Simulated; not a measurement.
# TlBi2: from the listed structure to its properties, part 2 of 2

This session takes TlBi2 and sets out to find the equilibrium cell and see whether it has a gap, which orbitals make up the states near it and how charge is shared.

DFT LDA, scalar-relativistic, plane waves, PAW. The steps go on from the part before.

### 4 Bands, states and charges

File input.yaml:

```yaml
crystal:
  lattice:
    - [5.5983598645, 0.0, 0.0]
    - [-2.7991799323, 4.8483218622, 0.0]
    - [0.0, 0.0, 3.2822466037]
  atoms:
    - { symbol: Tl, position: [0.0, 0.0, 0.0] }
    - { symbol: Bi, position: [0.6666666667, 0.3333333333, 0.5] }
    - { symbol: Bi, position: [0.3333333333, 0.6666666667, 0.5] }
basis:
  ecutwfc: 420
kpoints:
  mp_grid: { grid: [9, 9, 12] }
  band_path:
    path:
      - [[0.0, 0.0, 0.0], [0.5, 0.0, 0.0], [0.33333333, 0.33333333, 0.0], [0.0, 0.0, 0.0], [0.0, 0.0, 0.5], [0.5, 0.0, 0.5], [0.33333333, 0.33333333, 0.5], [0.0, 0.0, 0.5]]
      - [[0.5, 0.0, 0.5], [0.5, 0.0, 0.0]]
      - [[0.33333333, 0.33333333, 0.5], [0.33333333, 0.33333333, 0.0]]
    npoints: 14
hamiltonian:
  xc: lda
scf:
  occupations: { method: gaussian, width: 0.1 }
  n_extra_bands: 7
output:
  forces: true
  stress: true
  eigenvalues: true
  populations: true
  dos: { projected: true, de: 0.02, nscf_kmesh: { grid: [14, 14, 18] } }
  bader: true
  write_density: true
  write_potential: true
  elf: true
  volumetric_format: npy
```

On the command line:

```sh
$ dft run input.yaml --threads 1 --pin off --max-ram 2560MiB --backend cpu --events-out ev --progress --plain --runs-dir out
```

Standard output:

```text
Warning: RAYON_NUM_THREADS=1 ignored (pool sized by the plan → 1); use --threads N
scf.n_extra_bands = 7 over 22 filled bands (N_el = 43.0): the run solves 29 bands
Engine: dft, aarch64-unknown-linux-gnu
Pseudopotentials: kind: paw
Pseudopotential: Tl, paw, valence charge 13, recommended cutoff 420 eV (normal), Tl.paw
Pseudopotential: Bi, paw, valence charge 15, recommended cutoff 420 eV (normal), Bi.paw
Functional definition: SPW92
  exchange = slater_x
  correlation = pw_c
Crystal: 3 atoms, lattice volume = 89.089 Å³
Basis set: ecut = 420 eV, 1727 PW (Γ)
Bands: 29, of which v1, the nominal top of the filled ones, is band 22 counted from 1 (21 counted from 0)
Symmetry: 24 space group operations
Space group: P6/mmm (ITA 191), of the structure as read, at distance tolerance 4.5e-5 Å
k-points: 84 of 972
Non-local potential: Tl, projectors of the file, l = 0: 2, l = 1: 2, l = 2: 2, l = 3: 1
Non-local potential: Bi, projectors of the file, l = 0: 2, l = 1: 2, l = 2: 2, l = 3: 2
PAW form: soft (Blöchl's): semilocal exchange-correlation on the pseudo side does not see the compensation charge
PAW frozen core: Tl, regenerated for the run's functional, and the local potential with it (the file was generated under x = pbe(κ = 0.804, μ = 0.2195149727645171), c = pbe(β = 0.06672455060314922))
PAW frozen core: Bi, regenerated for the run's functional, and the local potential with it (the file was generated under x = pbe(κ = 0.804, μ = 0.2195149727645171), c = pbe(β = 0.06672455060314922))
PAW one-centre angular grid: Tl, 590 points (default); XC on 64 Gauss nodes
PAW one-centre angular grid: Bi, 590 points (default); XC on 64 Gauss nodes
Initial density: superposition of atomic densities (neutral atoms: chi_scale 0, normalization atom), corrected by the library's trained network
Initial wavefunctions: pseudopotential atomic-orbital guess
Functional: x = slater, c = lda
SCF iter   1: F=—  HF=-35318.384502 eV  |F-HF|=—  |Δ(HF+E_count)|=         —  Δρ=4.13e-3  dr2=1.10e-2  ethr=1.77e-3  ⟨swp⟩=8.4  Hψ=12690  notcnv=0  defer=10
preconditioner: auto → Kerker (q_TF=auto, 2.416 Å⁻¹)  [metal: Δε(μ)=0.035 eV  Ē_g=19.169 eV  σ=0.100 eV  W_gap=0.19  n_scr=26 (ndim 8)  ℏωp=25.8 eV  f_vac=0.000  D(μ)=1.56/eV (n_scr^D=6)]
SCF iter   2: F=—  HF=-35318.380662 eV  |F-HF|=—  |Δ(HF+E_count)|=   3.84e-3  Δρ=2.04e-3  dr2=2.66e-3  ethr=2.56e-5  ⟨swp⟩=2.0  Hψ=3574  notcnv=0  defer=12
SCF iter   3: F=—  HF=-35318.379874 eV  |F-HF|=—  |Δ(HF+E_count)|=   7.88e-4  Δρ=3.52e-4  dr2=1.79e-4  ethr=6.18e-6  ⟨swp⟩=2.8  Hψ=4376  notcnv=0  defer=12
SCF iter   4: F=—  HF=-35318.379833 eV  |F-HF|=—  |Δ(HF+E_count)|=   4.07e-5  Δρ=1.36e-4  dr2=3.28e-5  ethr=4.16e-7  ⟨swp⟩=2.3  Hψ=3419  notcnv=0  defer=12
SCF iter   5: F=—  HF=-35318.379805 eV  |F-HF|=—  |Δ(HF+E_count)|=   2.80e-5  Δρ=3.37e-5  dr2=2.50e-6  ethr=7.62e-8  ⟨swp⟩=2.0  Hψ=2561  notcnv=0  defer=12
SCF iter   6: F=-35318.379805 eV  HF=-35318.379805 eV  |F-HF|=2.18e-8  |Δ(HF+E_count)|=   3.51e-7  Δρ=8.55e-6  dr2=7.06e-8  ethr=2.33e-10  ⟨swp⟩=12.4  Hψ=19706  notcnv=0
SCF 1 converged in 6 iterations: F = -35318.379805 eV  dr2 = 7.06e-8
NSCF: frozen V_eff on 129 k-points
NSCF: frozen V_eff on 240 k-points
SCF converged after 6 iterations
Free energy (F): -35318.379805 eV
Harris-Foulkes:  -35318.379805 eV  (|F-HF|=2.18e-8)
Internal energy: -35318.371752 eV  (E = F + TS)
E sigma→0 (E₀):  -35318.375779 eV
Entropy (-TS):   -0.008053 eV (-2.684 meV/atom)
Fermi energy:    11.306427 eV
--- Per-component energies (eV) ---
  E_band       = -155.903997
  E_kinetic    = 941.308236
  E_local      = -3670.602768  (includes V_loc(G=0)·N_el)
  E_nonlocal   = 1448.263997
  E_hartree    = 1205.464622
  E_xc         = -531.631168
  E_vxc        = -434.476613  (∫ρ·V_xc dr)
  E_paw        = -30572.620316  (= ΣΔE_a)
  E_vpaw       = -851.328298  (= ΣTr[D̂ρ^β])
  E_aug_tail   = -0.001011  (compensation charges beyond the density's cutoff)
  E_ewald      = -4138.402014
  E_core_change = -0.151331  (= ΣΔE_core)
  E_smearing   = -0.008053  (= −TS)
  E_closure    = 0.000000  (closes the sum)
  Σ components = -35318.379805   (vs F -35318.379805, Δ=0.00e0)
--- Forces (eV/Å), atoms counted from 1 ---
  atom   1  Tl    -0.00000000    -0.00000000     0.00000000
  atom   2  Bi    -0.00000000     0.00000000     0.00000000
  atom   3  Bi     0.00000000     0.00000000     0.00000000
  max |Σ_I F_I| component: 3.70e-17 eV/Å
--- Stress (GPa, compression-positive) ---
        0.012728       0.000000       0.000000
        0.000000       0.012728       0.000000
        0.000000       0.000000      -0.048963
  P = ⅓ Tr σ = -0.0078 GPa (-0.078 kbar)
--- Band table (eV; the first three rows and the last of 84) ---
  k-point 0: bands = ["-11.6779", "-11.5609", "-11.5396", "-11.5396", "-11.4563", "-11.4563", "-11.4407", "-11.4407", "-11.3952", "-11.3952", "-1.9934", "-0.4794", "-0.1289", "-0.1289", "0.0783", "0.0783", "1.2543", "5.1451", "7.9521", "7.9521", "9.2124", "9.2124", "13.8862", "17.3118", "18.1771", "18.1771", "18.4078", "20.8250", "21.9432"]
  k-point 1: bands = ["-11.6608", "-11.5423", "-11.5390", "-11.5390", "-11.4628", "-11.4628", "-11.4402", "-11.4402", "-11.4006", "-11.4006", "-1.9059", "-0.4296", "-0.1237", "-0.1237", "0.0552", "0.0552", "1.3353", "5.2034", "8.0330", "8.0330", "9.3345", "9.3345", "12.9200", "16.3375", "18.1368", "18.1368", "19.4650", "19.7538", "21.2261"]
  k-point 2: bands = ["-11.6142", "-11.5374", "-11.5374", "-11.4912", "-11.4805", "-11.4805", "-11.4388", "-11.4388", "-11.4152", "-11.4152", "-1.6485", "-0.2931", "-0.1097", "-0.1097", "-0.0065", "-0.0065", "1.5741", "5.3665", "8.2672", "8.2672", "9.6942", "9.6942", "11.2182", "14.4656", "17.5575", "17.8182", "17.8182", "19.5655", "19.5655"]
  k-point 83: bands = ["-11.6043", "-11.5630", "-11.5147", "-11.5147", "-11.5142", "-11.5142", "-11.4663", "-11.3525", "-11.3166", "-11.3166", "-0.3582", "-0.3582", "-0.0588", "-0.0588", "0.2329", "1.4033", "1.4033", "6.5643", "7.3521", "7.3521", "7.4468", "11.9968", "11.9968", "12.6177", "14.5627", "14.5627", "16.3287", "16.4659", "20.9191"]
--- Löwdin populations: 3 sites ---
  site symbol       q [e]
     0     Tl     13.2270
     1     Bi     14.8369
     2     Bi     14.8369
  spilling = 0.002306 (of n_electrons = 43.000000)
--- Bader charges: 3 sites ---
  site symbol  charge [e]  shift [e]
     0     Tl      0.0379     0.0000
     1     Bi     -0.0189     0.0000
     2     Bi     -0.0189     0.0000
  estimated error of the sums over rays = 1.8e-4 e
```

Wall time 53 s (1 thread of Arm Neoverse V1, shared host); peak memory 0.58 GiB.

Site by site:

```csv
atom,Löwdin electrons,Bader charge (e),Bader volume (Å³)
Tl1,13.23,+0.04,28.1
Bi2,14.84,-0.02,30.5
Bi3,14.84,-0.02,30.5
```

bands.tsv at the labelled points (eV, zero at the Fermi level; the bands nearest the Fermi level):

| point | band 19 | band 20 | band 21 | band 22 | band 23 | band 24 | band 25 | band 26 |
| --- | --- | --- | --- | --- | --- | --- | --- | --- |
| Γ | -3.35 | -3.35 | -2.09 | -2.09 | 2.58 | 6.00 | 6.87 | 6.87 |
| M | -4.76 | -0.47 | -0.08 | 1.89 | 2.96 | 3.48 | 3.75 | 4.51 |
| K | -2.13 | -1.99 | -1.99 | 3.03 | 4.18 | 4.18 | 4.36 | 4.36 |
| Γ | -3.35 | -3.35 | -2.09 | -2.09 | 2.58 | 6.00 | 6.87 | 6.87 |
| A | -2.00 | -2.00 | -1.74 | -1.74 | -0.39 | 1.62 | 1.62 | 2.03 |
| L | -4.50 | -2.73 | -2.64 | -2.27 | 1.26 | 2.42 | 2.58 | 3.58 |
| H | -3.95 | -3.95 | -3.86 | 0.69 | 0.69 | 1.31 | 3.26 | 3.26 |
| A | -2.00 | -2.00 | -1.74 | -1.74 | -0.39 | 1.62 | 1.62 | 2.03 |
| L | -4.50 | -2.73 | -2.64 | -2.27 | 1.26 | 2.42 | 2.58 | 3.58 |
| M | -4.76 | -0.47 | -0.08 | 1.89 | 2.96 | 3.48 | 3.75 | 4.51 |
| H | -3.95 | -3.95 | -3.86 | 0.69 | 0.69 | 1.31 | 3.26 | 3.26 |
| K | -2.13 | -1.99 | -1.99 | 3.03 | 4.18 | 4.18 | 4.36 | 4.36 |

States per cell in windows of 1 eV, from dos.tsv and pdos.tsv (zero at the Fermi level):

```csv
from,to,total,Tl 6s,Tl 6p,Bi 6p
-8,-7,0.59,0.37,0.04,0.15
-7,-6,0.77,0.48,0.08,0.14
-6,-5,0.62,0.38,0.04,0.15
-5,-4,0.42,0.02,0.08,0.31
-4,-3,1.76,0.12,0.28,1.30
-3,-2,1.93,0.16,0.21,1.45
-2,-1,1.60,0.11,0.21,1.15
-1,0,1.31,0.06,0.25,0.89
0,1,1.67,0.07,0.35,1.10
1,2,1.78,0.04,0.53,1.07
2,3,1.96,0.02,0.68,1.07
3,4,2.30,0.03,0.82,1.19
```

The solved bands begin to run out at 4.3 eV, so nothing above is shown.

Below -8 eV lie 34 or so more states.

Density in a lattice plane of the grid's cell (edges 5.60 and 5.60 Å, at 0.500 of the third edge), which holds Bi.

Values in e/Å³, 12 rows by 12 columns:
```
0.13 0.09 0.08 0.11 0.22 0.35 0.35 0.21 0.11 0.08 0.09 0.12
0.08 0.08 0.12 0.32 0.99 1.67 0.89 0.31 0.12 0.07 0.08 0.09
0.07 0.11 0.32 1.61 5.05 5.05 1.61 0.32 0.11 0.07 0.07 0.08
0.11 0.22 0.99 5.05 7.68 5.00 0.89 0.21 0.11 0.11 0.12 0.11
0.17 0.35 1.67 5.05 5.00 1.77 0.35 0.18 0.21 0.32 0.31 0.21
0.21 0.35 0.89 1.61 0.89 0.35 0.21 0.35 0.89 1.61 0.89 0.35
0.17 0.21 0.31 0.32 0.21 0.18 0.35 1.77 5.00 5.05 1.67 0.35
0.11 0.11 0.12 0.11 0.11 0.21 0.89 5.00 7.68 5.05 0.99 0.22
0.07 0.08 0.07 0.07 0.11 0.32 1.61 5.05 5.05 1.61 0.32 0.11
0.08 0.09 0.08 0.07 0.12 0.31 0.89 1.67 0.99 0.32 0.12 0.08
0.13 0.12 0.09 0.08 0.11 0.21 0.35 0.35 0.22 0.11 0.08 0.09
0.15 0.13 0.08 0.07 0.11 0.17 0.21 0.17 0.11 0.07 0.08 0.13
```
Columns run along the first of these edges and rows up along the second, over one cell in 12 and 12 even steps from the bottom left corner. Atoms in the plane (fractional): Bi at (0.67, 0.33), Bi at (0.33, 0.67).

ELF in the same plane.

Ten even steps from '0' (0.09) to '9' (0.45):
```
221111246788887642111122
111112578888888642111122
111136889999998742111111
011368998668998742101111
124789952015998742111111
246899501016998642222222
468996103038987545555554
678995100379887677888876
788997446898877889999887
788999999988788999999988
778899998877889864479988
667888877678897300159987
445555554578983030169986
222222224689961010599864
111111124789951025998742
011110124789986689986311
111111124789999998863111
122111124688888887521111
222111124678888764211112
222110124567776542101122
```
Columns run along the first of these edges and rows up along the second, over one cell in 24 and 20 even steps from the bottom left corner. Atoms in the plane (fractional): Bi at (0.67, 0.33), Bi at (0.33, 0.67).

Both are smooth fields of the valence electrons: close to the nuclei they are not physical.

### 5 Results

This closing draws on all 2 parts. Changes of volume or cell count from the first structure of part 1.

| quantity | value |
| --- | --- |
| relaxed cell | a = 5.598 Å, b = 5.598 Å, c = 3.282 Å, α = 90.00°, β = 90.00°, γ = 120.00° |
| space group (0.01 Å) | P6/mmm (No. 191) |
| volume | 29.70 Å³/atom |
| formation energy (elements from runs with the same settings, not shown) | -0.02 eV/atom |
| gap | none (metal) |
| states at the Fermi level | 1.49 per eV per cell |
| Bader charges | Tl +0.04, Bi -0.02 e |

What this shows: The relaxed volume is 7.0 % smaller than at the start. Against the measured lattice constant a of TlBi2, 5.68 Å (powder; “Superconductivity in TlBi2 with a large Kadowaki-Woods ratio”, 2022, arxiv:2204.04863), the calculated 5.598 Å is off by -1.4 %. Measured lattice constant c of TlBi2: 3.37 Å (powder; “Superconductivity in TlBi2 with a large Kadowaki-Woods ratio”, 2022, arxiv:2204.04863). This calculation gives 3.282 Å (-2.6 %). That is the cell relaxed with LDA, without thermal expansion or zero-point motion. There is no gap at this level. Of the projected weight within 0.25 eV of the Fermi level, the largest part is Bi 6p (66 %) and Tl 6p (24 %). Bader charges reach 0.0 e, so charge transfer in this metal is small. Spin-orbit coupling is left out, which matters for the bands of Bi, Tl.
